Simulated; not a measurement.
# InH2+ (triplet): from Hartree-Fock to the top rungs at a displaced geometry (v2), def2-TZVPP

Aim: climb from Hartree-Fock through coupled cluster and multireference methods for InH2+ (triplet) at one geometry and basis, and see what each rung misses.

The runs use an electronic-structure code, Gaussian basis; def2-TZVPP, core rule «outside noble gas», up to 9 orbitals frozen.

The runs, in order: UHF; CCSD(T) on ROHF; CCSD(T) on UHF; BCCD(T) on ROHF; CCSDT(Q) on ROHF; CCSDT(Q) on UHF; CASSCF and MRCISD+Q, 4 electrons in 6 orbitals; CASSCF and NEVPT4(SD), 4 electrons in 6 orbitals; CASSCF and NEVPT2, 4 electrons in 6 orbitals; Full CI.

9 further runs of the same task are left out: 2 for a known fault of the program, 2 that didn't finish, 5 set aside as unsound or not needed.

## (1) The system

The geometry is a PBE0/def2-TZVP stationary point (not a proven minimum) with its atoms shifted at random (size 0.100 Å). No spin-orbit coupling is included. Elements past krypton take def2 core potentials.

3 atoms, charge 1, spin multiplicity 3.

Atoms are counted from 1 here; the program's logs count them from 0.

Bond lengths: In1–H2 1.988 Å, In1–H3 1.985 Å. Angles: H2–In1–H3 71.5°.

In the tables R marks a restricted open-shell determinant and U an unrestricted one; 'valence' is the active space of 4 electrons in 6 orbitals; energies count from the table's Hartree-Fock row.

## (2) UHF

Input file in.yaml:

```yaml
crystal:
  periodic: [false, false, false]
  atoms:
    - {symbol: In, position_ang: [0.002184, 0.000135, -0.027733]}
    - {symbol: H, position_ang: [-0.162690, 1.151802, 1.583679]}
    - {symbol: H, position_ang: [-0.086070, -1.167208, 1.575498]}
basis:
  gaussian: {orbitals: def2-TZVPP}
total_charge: 1
magnetization: {spin_polarized: true, initial_magnetization: 2}
hamiltonian: {xc: hf}
output: {orbitals: {seedname: orbitals}}
```

Launch:

```console
> dft run in.yaml --threads 1 --pin off --events-out ev --progress --plain --max-ram 2393MiB
```

Log:

```text
Functional definition: HF
  name "HF"
  cite "Fock, Z. Phys. 61, 126 (1930) doi:10.1007/BF01340294"
  parent pbe
  exchange = exact_x
  correlation = 0
662 factors; their error is unknown
mean field evaluation 1: about -5169.6393 eV, gradient 8.4e0 eV
mean field evaluation 2: about -5170.2560 eV, gradient 4.2e0 eV
mean field evaluation 4: about -5170.4452 eV, gradient 4.5e-1 eV
mean field evaluation 8: about -5170.6607 eV, gradient 5.3e-1 eV
mean field evaluation 16: about -5170.6617 eV, gradient 8.3e-6 eV
mean field -5170.66172862 eV, -190.0183137264 hartree, gradient 8.3e-6 eV, S^2 2.071030; 0 other end points of the search recorded, 0 dependent functions left out
reference -5170.66172862 eV, -190.0183137264 hartree; 12, 10 occupied and 66, 68 virtual orbitals, 662 factors
Total energy: -5170.66172862 eV, -190.0183137264 hartree
```

Wall time 0.48 s (1 thread of Arm Neoverse V2, shared host).

From the report: ⟨S²⟩ of the determinant 2.071 (pure triplet: 2.00).

## (3) CCSD(T) on ROHF

Changes to in.yaml since step 2:

```diff
@@ -9,4 +9,4 @@
 total_charge: 1
-magnetization: {spin_polarized: true, initial_magnetization: 2}
-hamiltonian: {xc: hf}
-output: {orbitals: {seedname: orbitals}}
+magnetization: {spin_polarized: false, initial_magnetization: 2}
+correlation: {method: ccsd_t, electrons: outside_noble_gas}
+output: {forces: true}
```

The command is unchanged.

Log, shortened:

```text
Functional definition: HF
  name "HF"
  cite "Fock, Z. Phys. 61, 126 (1930) doi:10.1007/BF01340294"
  parent pbe
[...]
629 factors; integrals over basis functions are off by at most 9.1e-4 eV
[...]
mean field -5170.21155446 eV, -190.0017701312 hartree, gradient 2.7e-6 eV, S^2 2.000000; 0 other end points of the search recorded, 0 dependent functions left out
[...]
9 core orbitals not correlated: weight in the atoms' cores, before any rotation towards them, 0.997 or more for the frozen orbitals, at most 0.003 for the correlated occupied ones
reference -5170.21155446 eV, -190.0017701312 hartree; 3, 1 occupied and 66, 68 virtual orbitals, 629 factors
second order -1.10754278 eV of doubles, -0.22881398 eV of singles
cycle   1  -1.57394936 eV  change   -2.3e-1 eV  update   5.7e-2
[...]
cycle  12  -1.74181564 eV  change   -9.9e-8 eV  update   8.5e-7
perturbative correction -0.02809854 eV, -0.0010326021 hartree
[...]
Total energy: -5171.98146864 eV, -190.0668132775 hartree
Atom 0 at     0.002184     0.000135    -0.027733 Å, force     0.001105     0.000867    -0.014365 eV/Å
Atom 1 at    -0.162690     1.151802     1.583679 Å, force     0.001891    -0.073072     0.006374 eV/Å
Atom 2 at    -0.086070    -1.167208     1.575498 Å, force    -0.002996     0.072205     0.007991 eV/Å
Dipole moment:    -0.008429    -0.000066     0.106861 e Å
```

Wall time 9 s (1 thread of Arm Neoverse V2, shared host); peak memory 0.41 GiB.

From the report: correlation -1.7699 eV; T1 0.054; largest double amplitude 0.10.

## (4) CCSD(T) on UHF

Changes to in.yaml since step 3:

```diff
@@ -9,3 +9,3 @@
 total_charge: 1
-magnetization: {spin_polarized: false, initial_magnetization: 2}
+magnetization: {spin_polarized: true, initial_magnetization: 2}
 correlation: {method: ccsd_t, electrons: outside_noble_gas}
```

Launched as before.

Log, shortened:

```text
Functional definition: HF
  name "HF"
  cite "Fock, Z. Phys. 61, 126 (1930) doi:10.1007/BF01340294"
  parent pbe
[...]
629 factors; integrals over basis functions are off by at most 9.1e-4 eV
[...]
mean field -5170.66194509 eV, -190.0183216815 hartree, gradient 4.7e-6 eV, S^2 2.071030; 0 other end points of the search recorded, 0 dependent functions left out
9 core orbitals not correlated: weight in the atoms' cores, before any rotation towards them, 0.996 or more for the frozen orbitals, at most 0.003 for the correlated occupied ones
reference -5170.66194509 eV, -190.0183216815 hartree; 3, 1 occupied and 66, 68 virtual orbitals, 629 factors
second order -0.89206718 eV of doubles, -0.00000000 eV of singles
cycle   1  -1.10636863 eV  change   -2.1e-1 eV  update   5.6e-2
[...]
cycle  12  -1.32017944 eV  change    1.4e-6 eV  update   8.6e-7
perturbative correction -0.02218473 eV, -0.0008152739 hartree
[...]
Total energy: -5172.00430927 eV, -190.0676526551 hartree
Atom 0 at     0.002184     0.000135    -0.027733 Å, force    -0.001291     0.000625     0.016102 eV/Å
Atom 1 at    -0.162690     1.151802     1.583679 Å, force     0.003426    -0.083294    -0.008831 eV/Å
Atom 2 at    -0.086070    -1.167208     1.575498 Å, force    -0.002135     0.082668    -0.007271 eV/Å
Dipole moment:    -0.008465    -0.000057     0.107304 e Å
```

It took 8.5 s on 1 thread of Arm Neoverse V2, shared host; peak memory 0.41 GiB.

From the report: ⟨S²⟩ of the determinant 2.071 (pure triplet: 2.00); correlation -1.3424 eV; T1 0.031; largest double amplitude 0.09.

## (5) BCCD(T) on ROHF

Changes to in.yaml since step 4:

```diff
@@ -9,4 +9,3 @@
 total_charge: 1
-magnetization: {spin_polarized: true, initial_magnetization: 2}
-correlation: {method: ccsd_t, electrons: outside_noble_gas}
-output: {forces: true}
+magnetization: {spin_polarized: false, initial_magnetization: 2}
+correlation: {method: bccd_t, electrons: outside_noble_gas}
```

Launched as before.

Log, shortened:

```text
Functional definition: HF
  name "HF"
  cite "Fock, Z. Phys. 61, 126 (1930) doi:10.1007/BF01340294"
  parent pbe
[...]
629 factors; integrals over basis functions are off by at most 9.1e-4 eV
[...]
mean field -5170.21155446 eV, -190.0017701312 hartree, gradient 2.7e-6 eV, S^2 2.000000; 0 other end points of the search recorded, 0 dependent functions left out
[...]
9 core orbitals not correlated: weight in the atoms' cores, before any rotation towards them, 0.997 or more for the frozen orbitals, at most 0.003 for the correlated occupied ones
reference -5170.21155446 eV, -190.0017701312 hartree; 3, 1 occupied and 66, 68 virtual orbitals, 629 factors
second order -1.10754278 eV of doubles, -0.22881398 eV of singles
cycle   1  -1.59958164 eV  change   -2.6e-1 eV  update   5.7e-2
[...]
cycle  10  -1.74231565 eV  change   -1.3e-7 eV  update   4.6e-6
perturbative correction -0.02681231 eV, -0.0009853341 hartree
Total energy: -5171.98068242 eV, -190.0667843845 hartree
```

Wall time 2.6 s (1 thread of Arm Neoverse V2, shared host); peak memory 0.31 GiB.

From the report: correlation -1.7691 eV; largest double amplitude 0.09.

## (6) CCSDT(Q) on ROHF

Changes to in.yaml since step 5:

```diff
@@ -10,2 +10,2 @@
 magnetization: {spin_polarized: false, initial_magnetization: 2}
-correlation: {method: bccd_t, electrons: outside_noble_gas}
+correlation: {method: ccsdt_q, electrons: outside_noble_gas}
```

The command is unchanged.

Log, shortened:

```text
Functional definition: HF
  name "HF"
  cite "Fock, Z. Phys. 61, 126 (1930) doi:10.1007/BF01340294"
  parent pbe
[...]
1199 factors; integrals over basis functions are off by at most 1.7e-7 eV
[...]
mean field -5170.21156142 eV, -190.0017703870 hartree, gradient 1.1e-6 eV, S^2 2.000000; 0 other end points of the search recorded, 0 dependent functions left out
[...]
9 core orbitals not correlated: weight in the atoms' cores, before any rotation towards them, 0.997 or more for the frozen orbitals, at most 0.003 for the correlated occupied ones
reference -5170.21156142 eV, -190.0017703870 hartree; 3, 1 occupied and 66, 68 virtual orbitals, 1199 factors
second order -1.10754525 eV of doubles, -0.22881395 eV of singles
cycle   1  -1.57394543 eV  change   -2.3e-1 eV  update   5.8e-2
[...]
cycle  14  -1.77916504 eV  change    1.0e-7 eV  update   2.4e-7
perturbative correction -0.00031082 eV, -0.0000114222 hartree
Total energy: -5171.99103728 eV, -190.0671649185 hartree
```

Run time: 32 s. Hardware: 1 thread of Arm Neoverse V2, shared host; peak memory 0.62 GiB.

From the report: correlation -1.7795 eV; T1 0.054; largest double amplitude 0.10.

## (7) CCSDT(Q) on UHF

Changes to in.yaml since step 6:

```diff
@@ -9,3 +9,3 @@
 total_charge: 1
-magnetization: {spin_polarized: false, initial_magnetization: 2}
+magnetization: {spin_polarized: true, initial_magnetization: 2}
 correlation: {method: ccsdt_q, electrons: outside_noble_gas}
```

The command is unchanged.

Log, shortened:

```text
Functional definition: HF
  name "HF"
  cite "Fock, Z. Phys. 61, 126 (1930) doi:10.1007/BF01340294"
  parent pbe
[...]
1199 factors; integrals over basis functions are off by at most 1.7e-7 eV
[...]
mean field -5170.66195222 eV, -190.0183219435 hartree, gradient 4.7e-6 eV, S^2 2.071030; 0 other end points of the search recorded, 0 dependent functions left out
9 core orbitals not correlated: weight in the atoms' cores, before any rotation towards them, 0.996 or more for the frozen orbitals, at most 0.003 for the correlated occupied ones
reference -5170.66195222 eV, -190.0183219435 hartree; 3, 1 occupied and 66, 68 virtual orbitals, 1199 factors
second order -0.89206935 eV of doubles, -0.00000000 eV of singles
cycle   1  -1.10636471 eV  change   -2.1e-1 eV  update   5.7e-2
[...]
cycle  14  -1.35157061 eV  change    2.0e-7 eV  update   2.6e-7
perturbative correction -0.00024521 eV, -0.0000090111 hartree
Total energy: -5172.01376803 eV, -190.0680002584 hartree
```

It took 31 s on 1 thread of Arm Neoverse V2, shared host; peak memory 0.61 GiB.

From the report: ⟨S²⟩ of the determinant 2.071 (pure triplet: 2.00); correlation -1.3518 eV; T1 0.031; largest double amplitude 0.10.

## (8) CASSCF and MRCISD+Q, 4 electrons in 6 orbitals

Changes to in.yaml since step 7:

```diff
@@ -9,3 +9,3 @@
 total_charge: 1
-magnetization: {spin_polarized: true, initial_magnetization: 2}
-correlation: {method: ccsdt_q, electrons: outside_noble_gas}
+magnetization: {spin_polarized: false, initial_magnetization: 2}
+correlation: {method: fic_mrcisd_q, electrons: outside_noble_gas, active_space: {window: {electrons: 4, orbitals: 6}, shells: [{species: H, l: s, shell: 1}, {species: In, l: s, shell: 5}, {species: In, l: p, shell: 5}]}}
```

Same command.

Log, shortened:

```text
Functional definition: HF
  name "HF"
  cite "Fock, Z. Phys. 61, 126 (1930) doi:10.1007/BF01340294"
  parent pbe
[...]
1199 factors; integrals over basis functions are off by at most 1.7e-7 eV
[...]
mean field -5170.21156142 eV, -190.0017703870 hartree, gradient 1.1e-6 eV, S^2 2.000000; 0 other end points of the search recorded, 0 dependent functions left out
reference -5170.21156142 eV, -190.0017703870 hartree; 12, 10 occupied and 66, 68 virtual orbitals, 1199 factors
state -5171.39844408 eV, -190.0453875201 hartree
contracted CI cycle   1: correlation 0.00000000 eV, 0.0000000000 hartree, residual 5.71e0 eV
contracted CI cycle   2: correlation -0.55036143 eV, -0.0202254096 hartree, residual 1.40e0 eV
contracted CI cycle   3: correlation -0.57729218 eV, -0.0212150965 hartree, residual 2.97e-1 eV
contracted CI cycle   4: correlation -0.57862357 eV, -0.0212640240 hartree, residual 7.72e-2 eV
contracted CI cycle   5: correlation -0.57869858 eV, -0.0212667807 hartree, residual 1.69e-2 eV
contracted CI cycle   6: correlation -0.57870243 eV, -0.0212669222 hartree, residual 4.12e-3 eV
contracted CI cycle   7: correlation -0.57870264 eV, -0.0212669298 hartree, residual 8.81e-4 eV
state -5171.39844408 eV, -190.0453875201 hartree; corrected -5171.98615457 eV, -190.0669854822 hartree
Total energy: -5171.98615457 eV, -190.0669854822 hartree
Checks for a lower state left out: starts, orbital_swaps
```

It took 3.7 s on 1 thread of Arm Neoverse V2, shared host; peak memory 0.25 GiB.

From the report: 125 determinants; active occupations 1.92, 1.01, 0.99, 0.04, 0.03, 0.02.

## (9) CASSCF and NEVPT4(SD), 4 electrons in 6 orbitals

Input file in.yaml:

```yaml
crystal:
  periodic: [false, false, false]
  atoms:
    - {symbol: In, position_ang: [0.002184, 0.000135, -0.027733]}
    - {symbol: H, position_ang: [-0.162690, 1.151802, 1.583679]}
    - {symbol: H, position_ang: [-0.086070, -1.167208, 1.575498]}
basis:
  gaussian: {orbitals: def2-TZVPP}
total_charge: 1
magnetization: {spin_polarized: false, initial_magnetization: 2}
correlation: {method: fic_nevpt4_sd, electrons: outside_noble_gas, active_space: {window: {electrons: 4, orbitals: 6}, shells: [{species: H, l: s, shell: 1}, {species: In, l: s, shell: 5}, {species: In, l: p, shell: 5}]}}
```

Launched as before.

Log:

```text
Functional definition: HF
  name "HF"
  cite "Fock, Z. Phys. 61, 126 (1930) doi:10.1007/BF01340294"
  parent pbe
  exchange = exact_x
  correlation = 0
1199 factors; integrals over basis functions are off by at most 1.7e-7 eV
mean field evaluation 1: about -5169.7723 eV, gradient 9.1e0 eV
mean field evaluation 2: about -5169.7753 eV, gradient 9.0e0 eV
mean field evaluation 4: about -5170.1866 eV, gradient 7.5e-1 eV
mean field evaluation 8: about -5170.2032 eV, gradient 3.1e-1 eV
mean field evaluation 16: about -5170.2116 eV, gradient 1.1e-6 eV
mean field -5170.21156142 eV, -190.0017703870 hartree, gradient 1.1e-6 eV, S^2 2.000000; 0 other end points of the search recorded, 0 dependent functions left out
reference -5170.21156142 eV, -190.0017703870 hartree; 12, 10 occupied and 66, 68 virtual orbitals, 1199 factors
state -5171.39844408 eV, -190.0453875201 hartree
state -5171.39844408 eV, -190.0453875201 hartree; corrected -5171.96408653 eV, -190.0661744968 hartree
Total energy: -5171.96408653 eV, -190.0661744968 hartree
Checks for a lower state left out: starts, orbital_swaps
```

Run time: 3.5 s. Hardware: 1 thread of Arm Neoverse V2, shared host; peak memory 0.25 GiB.

From the report: 125 determinants; active occupations 1.92, 1.01, 0.99, 0.04, 0.03, 0.02.

## (10) CASSCF and NEVPT2, 4 electrons in 6 orbitals

Input file in.yaml:

```yaml
crystal:
  periodic: [false, false, false]
  atoms:
    - {symbol: In, position_ang: [0.002184, 0.000135, -0.027733]}
    - {symbol: H, position_ang: [-0.162690, 1.151802, 1.583679]}
    - {symbol: H, position_ang: [-0.086070, -1.167208, 1.575498]}
basis:
  gaussian: {orbitals: def2-TZVPP}
total_charge: 1
magnetization: {spin_polarized: false, initial_magnetization: 2}
correlation: {method: sc_nevpt2, electrons: outside_noble_gas, active_space: {window: {electrons: 4, orbitals: 6}, shells: [{species: H, l: s, shell: 1}, {species: In, l: s, shell: 5}, {species: In, l: p, shell: 5}]}}
```

Launched as before.

Log:

```text
Functional definition: HF
  name "HF"
  cite "Fock, Z. Phys. 61, 126 (1930) doi:10.1007/BF01340294"
  parent pbe
  exchange = exact_x
  correlation = 0
1199 factors; integrals over basis functions are off by at most 1.7e-7 eV
mean field evaluation 1: about -5169.7723 eV, gradient 9.1e0 eV
mean field evaluation 2: about -5169.7753 eV, gradient 9.0e0 eV
mean field evaluation 4: about -5170.1866 eV, gradient 7.5e-1 eV
mean field evaluation 8: about -5170.2032 eV, gradient 3.1e-1 eV
mean field evaluation 16: about -5170.2116 eV, gradient 1.1e-6 eV
mean field -5170.21156142 eV, -190.0017703870 hartree, gradient 1.1e-6 eV, S^2 2.000000; 0 other end points of the search recorded, 0 dependent functions left out
reference -5170.21156142 eV, -190.0017703870 hartree; 12, 10 occupied and 66, 68 virtual orbitals, 1199 factors
state -5171.39844408 eV, -190.0453875201 hartree
state -5171.39844408 eV, -190.0453875201 hartree; corrected -5171.82932437 eV, -190.0612220787 hartree
Total energy: -5171.82932437 eV, -190.0612220787 hartree
Checks for a lower state left out: starts, orbital_swaps
```

Run time: 2.7 s. Hardware: 1 thread of Arm Neoverse V2, shared host.

From the report: 125 determinants; active occupations 1.92, 1.01, 0.99, 0.04, 0.03, 0.02.

## (11) Full CI

Input file in.yaml:

```yaml
crystal:
  periodic: [false, false, false]
  atoms:
    - {symbol: In, position_ang: [0.002184, 0.000135, -0.027733]}
    - {symbol: H, position_ang: [-0.162690, 1.151802, 1.583679]}
    - {symbol: H, position_ang: [-0.086070, -1.167208, 1.575498]}
basis:
  gaussian: {orbitals: def2-TZVPP}
total_charge: 1
magnetization: {spin_polarized: false, initial_magnetization: 2}
correlation: {method: fci, electrons: outside_noble_gas}
```

Same command.

Log:

```text
Functional definition: HF
  name "HF"
  cite "Fock, Z. Phys. 61, 126 (1930) doi:10.1007/BF01340294"
  parent pbe
  exchange = exact_x
  correlation = 0
1199 factors; integrals over basis functions are off by at most 1.7e-7 eV
mean field evaluation 1: about -5169.7723 eV, gradient 9.1e0 eV
mean field evaluation 2: about -5169.7753 eV, gradient 9.0e0 eV
mean field evaluation 4: about -5170.1866 eV, gradient 7.5e-1 eV
mean field evaluation 8: about -5170.2032 eV, gradient 3.1e-1 eV
mean field evaluation 16: about -5170.2116 eV, gradient 1.1e-6 eV
mean field -5170.21156142 eV, -190.0017703870 hartree, gradient 1.1e-6 eV, S^2 2.000000; 0 other end points of the search recorded, 0 dependent functions left out
9 core orbitals not correlated: weight in the atoms' cores, before any rotation towards them, 0.999 or more for the frozen orbitals, at most 0.000 for the correlated occupied ones
reference -5170.21156142 eV, -190.0017703870 hartree; 3, 1 occupied and 66, 68 virtual orbitals, 1199 factors
state -5171.99027913 eV, -190.0671370571 hartree
Total energy: -5171.99027913 eV, -190.0671370571 hartree
```

It took 19 s on 1 thread of Arm Neoverse V2, shared host; peak memory 0.46 GiB.

From the report: 2,790,500 determinants, symmetry A'.

## (12) Natural occupations

Natural occupations of the FCI state about the gap (report; correlated orbitals 1 to 10): 1.917, 1.000, 0.985, 0.031, 0.027, 0.017, 0.005, 0.003, 0.003, 0.003. The count of effectively unpaired electrons, Σ n²(2 − n)², is 2.03; a single determinant of this spin has 2.

## (13) All levels against the top one

The yardstick is full CI for this spin, exact in this basis with these frozen cores. Rows without a time come out of other runs: HF, MP2 and CCSD of CCSD(T), CCSDT of CCSDT(Q), CASSCF and MRCISD of the multireference runs. The times of RCCSD(T), UCCSD(T) include forces.

Differences are taken before rounding.

```csv
method,energy from the lowest RHF (kJ/mol),from FCI (kJ/mol),time
RHF,0.0,+171.6,
UHF,-43.5,+128.2,
RMP2,-128.9,+42.7,
UMP2,-129.5,+42.1,
RCCSD,-168.1,+3.6,
UCCSD,-170.8,+0.8,
RCCSD(T),-170.8,+0.9,9 s
UCCSD(T),-173.0,-1.4,8.5 s
BCCD(T),-170.7,+0.9,2.6 s
RCCSDT,-171.7,0.0,
UCCSDT,-173.9,-2.2,
RCCSDT(Q),-171.7,-0.1,32 s
UCCSDT(Q),-173.9,-2.3,31 s
CASSCF valence,-114.5,+57.1,
NEVPT2 valence,-156.1,+15.5,2.7 s
NEVPT4(SD) valence,-169.1,+2.5,3.5 s
MRCISD valence,-170.4,+1.3,
MRCISD+Q valence,-171.2,+0.4,3.7 s
FCI,-171.6,0,19 s
```

Among the levels timed on like hardware and quicker than the yardstick, those that no quicker one beats, quickest first: BCCD(T) (2.6 s, +0.9 kJ/mol); MRCISD+Q valence (3.7 s, +0.4 kJ/mol).

## (14) Outcome

| quantity | value |
| --- | --- |
| FCI below the RHF energy | -1.7787 eV |
| RMP2 from FCI | +42.7 kJ/mol |
| UMP2 from FCI | +42.1 kJ/mol |
| RCCSD from FCI | +3.6 kJ/mol |
| RCCSD(T) from FCI | +0.9 kJ/mol |
| UCCSD(T) from FCI | -1.4 kJ/mol |
| RCCSDT(Q) from FCI | -0.1 kJ/mol |
| UCCSDT(Q) from FCI | -2.3 kJ/mol |
| NEVPT2 valence from FCI | +15.5 kJ/mol |
| NEVPT4(SD) valence from FCI | +2.5 kJ/mol |
| MRCISD+Q valence from FCI | +0.4 kJ/mol |
| levels within 1 kcal/mol (43 meV) | RCCSD, UCCSD, RCCSD(T), UCCSD(T), BCCD(T), RCCSDT, UCCSDT, RCCSDT(Q), UCCSDT(Q), NEVPT4(SD) valence, MRCISD valence, MRCISD+Q valence |
| T1 diagnostic | 0.054 |
| effectively unpaired electrons | 2.03 |

RCCSD(T) lands +0.9 kJ/mol from the yardstick (0.5 % of the correlation energy). CCSD(T) misses by +0.9 kJ/mol on the restricted determinant and by -1.4 kJ/mol on the unrestricted one; the two need not hold the same state or core. UCCSD(T), UCCSDT, UCCSDT(Q) fall below full CI: unrestricted runs freeze a spin-polarised core, another one than full CI's, and coupled cluster isn't variational. The occupations are near whole numbers, but T1 = 0.054 shows that the orbitals relax strongly. Of the multireference levels listed MRCISD+Q valence comes nearest in total energy (+0.4 kJ/mol), which doesn't show that its space is the better one. These misses are within one basis, not against nature; the frozen cores of restricted and unrestricted runs differ, which can shift their rows.

For cost: MRCISD+Q valence gets within 0.4 kJ/mol in 3.7 s, where FCI took 19 s; the quickest level in the cost chart, BCCD(T), takes 2.6 s and misses by 0.9 kJ/mol.
